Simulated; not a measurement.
## Molecular dynamics of Rb2TaCuS4

Input file:

```yaml
accuracy: low
crystal:
  lattice:
    - [0.0, 6.82356, 12.04627]
    - [2.82699, 0.0, 12.04627]
    - [2.82699, 6.82356, 0.0]
  atoms:
    - { symbol: Rb, position: [0.11500321, 0.0260776, 0.4153461] }
    - { symbol: Rb, position: [0.34445114, 0.47700326, 0.14482553] }
    - { symbol: Rb, position: [0.25777161, 0.0906383, 0.77563566] }
    - { symbol: Rb, position: [0.76768903, 0.90713698, 0.27113497] }
    - { symbol: Ta, position: [0.30745877, 0.18099504, 0.22811481] }
    - { symbol: Ta, position: [0.03755126, -0.03602729, -0.00044785] }
    - { symbol: Cu, position: [0.79223882, 0.69077708, 0.73232631] }
    - { symbol: Cu, position: [0.47905971, 0.54744422, 0.50132736] }
    - { symbol: S, position: [0.20815099, 0.37323453, 0.52691726] }
    - { symbol: S, position: [0.4305892, 0.16798602, 0.86184608] }
    - { symbol: S, position: [0.91888664, 0.4379762, 0.46818544] }
    - { symbol: S, position: [0.59999215, 0.78378393, 0.12352385] }
    - { symbol: S, position: [0.11467352, 0.76564631, 0.7478693] }
    - { symbol: S, position: [0.89483922, 0.02592429, 0.37907363] }
    - { symbol: S, position: [0.40894765, 0.70626463, 0.77526561] }
    - { symbol: S, position: [0.73467197, 0.37287135, 0.09386163] }
basis:
  ecutwfc: 420.0
kpoints:
  mp_grid: { grid: [2, 2, 2] }
hamiltonian:
  xc: lda
scf:
  occupations: { method: fermi_dirac, width: 0.05 }
  lower_state_search: "off"
md:
  timestep: 2
  n_steps: 210
  ensemble: nve
  temperature: 1440.0
  initial_velocities: maxwell_boltzmann
  seed: 303397
```

Run as:

```bash
$ dft run input.yaml --threads 2 --pin off --max-ram 5120MiB --backend cpu --events-out ev --progress --plain --runs-dir out
```

It goes on from the last frame of an earlier run, with new velocities.

Output, in part (step lines):

```
md step     0: t =     0.00 fs  T =  1440.0 K  F+E_penalty+E_count = -52131.56152455 eV  E_kin = 2.792016 eV  conserved = -52128.76950857 eV  (12 SCF iters)
md step     1: t =     2.00 fs  T =  1445.5 K  F+E_penalty+E_count = -52131.57214103 eV  E_kin = 2.802590 eV  conserved = -52128.76955139 eV  (11 SCF iters)
md step     2: t =     4.00 fs  T =  1446.3 K  F+E_penalty+E_count = -52131.57377292 eV  E_kin = 2.804175 eV  conserved = -52128.76959773 eV  (10 SCF iters)
md step     3: t =     6.00 fs  T =  1442.3 K  F+E_penalty+E_count = -52131.56610507 eV  E_kin = 2.796447 eV  conserved = -52128.76965784 eV  (10 SCF iters)
md step     4: t =     8.00 fs  T =  1433.2 K  F+E_penalty+E_count = -52131.54866153 eV  E_kin = 2.778927 eV  conserved = -52128.76973414 eV  (10 SCF iters)
md step     5: t =    10.00 fs  T =  1418.8 K  F+E_penalty+E_count = -52131.52077031 eV  E_kin = 2.750953 eV  conserved = -52128.76981770 eV  (4 SCF iters)
md step     6: t =    12.00 fs  T =  1398.6 K  F+E_penalty+E_count = -52131.48171183 eV  E_kin = 2.711826 eV  conserved = -52128.76988540 eV  (5 SCF iters)
md step     7: t =    14.00 fs  T =  1372.5 K  F+E_penalty+E_count = -52131.43104081 eV  E_kin = 2.661133 eV  conserved = -52128.76990812 eV  (4 SCF iters)
[... lines left out ...]
md step   209: t =   418.00 fs  T =  1254.8 K  F+E_penalty+E_count = -52131.20274543 eV  E_kin = 2.432951 eV  conserved = -52128.76979416 eV  (4 SCF iters)
md step   210: t =   420.00 fs  T =  1231.3 K  F+E_penalty+E_count = -52131.15683832 eV  E_kin = 2.387292 eV  conserved = -52128.76954600 eV  (10 SCF iters)
```

The steps, from the saved trajectory:

| time (fs) | T (K) | potential energy less start (eV) | conserved less start (meV/atom) |
| --- | --- | --- | --- |
| 0.0 | 1440 | 0.000 | 0.00 |
| 14.0 | 1372 | 0.130 | -0.02 |
| 28.0 | 1092 | 0.676 | 0.04 |
| 42.0 | 924 | 1.001 | 0.06 |
| 56.0 | 960 | 0.931 | 0.03 |
| 70.0 | 1003 | 0.847 | 0.00 |
| 84.0 | 962 | 0.928 | 0.09 |
| 98.0 | 1203 | 0.459 | -0.02 |
| 112.0 | 1317 | 0.238 | -0.01 |
| 126.0 | 1192 | 0.481 | 0.03 |
| 140.0 | 1127 | 0.608 | 0.06 |
| 154.0 | 1149 | 0.563 | -0.05 |
| 168.0 | 994 | 0.867 | 0.10 |
| 182.0 | 1158 | 0.547 | -0.02 |
| 196.0 | 1179 | 0.508 | 0.05 |
| 210.0 | 1247 | 0.375 | 0.06 |
| 224.0 | 1403 | 0.072 | -0.03 |
| 238.0 | 1243 | 0.383 | 0.06 |
| 252.0 | 1249 | 0.371 | 0.07 |
| 266.0 | 1432 | 0.014 | -0.09 |
| 280.0 | 1149 | 0.565 | 0.09 |
| 294.0 | 1170 | 0.524 | -0.01 |
| 308.0 | 1161 | 0.541 | -0.01 |
| 322.0 | 980 | 0.892 | 0.01 |
| 336.0 | 787 | 1.267 | 0.04 |
| 350.0 | 669 | 1.496 | 0.09 |
| 364.0 | 902 | 1.045 | 0.08 |
| 378.0 | 1336 | 0.200 | -0.09 |
| 392.0 | 1287 | 0.298 | 0.04 |
| 406.0 | 1292 | 0.286 | -0.04 |
| 420.0 | 1231 | 0.405 | 0.00 |

All steps were run. The conserved energy stayed within 0.13 meV per atom of its start (net change -0.0023 meV per atom), so the integration is sound. A run of 0.42 ps of so small a system gives no equilibrium averages. Limits of this set-up: coarse k mesh, low accuracy level.

Mean squared displacements from the first frame to the last, about the centre of mass: Rb 0.77 Å², Ta 0.49 Å², Cu 0.83 Å², S 0.67 Å².

Last frame:

```xyz
16
Lattice="0.0000 6.8236 12.0463 2.8270 0.0000 12.0463 2.8270 6.8236 0.0000" Properties=species:S:1:pos:R:3
Rb 0.797 3.450 1.351
Rb 0.839 3.241 10.057
Rb 3.643 7.120 4.376
Rb 2.788 6.847 20.039
Ta 1.940 3.669 5.881
Ta -0.706 0.272 0.062
Cu 4.941 10.678 18.199
Cu 2.222 6.896 12.206
S 3.514 5.131 6.928
S 3.294 9.017 6.989
S 3.622 9.351 16.766
S 3.260 4.788 16.592
S 3.530 5.784 10.750
S 0.814 8.277 10.830
S 3.493 8.380 13.115
S 0.532 5.847 13.538
```

The run took 39 min on 2 threads of Arm Neoverse N1, on a shared host, peak memory 1.2 GiB.
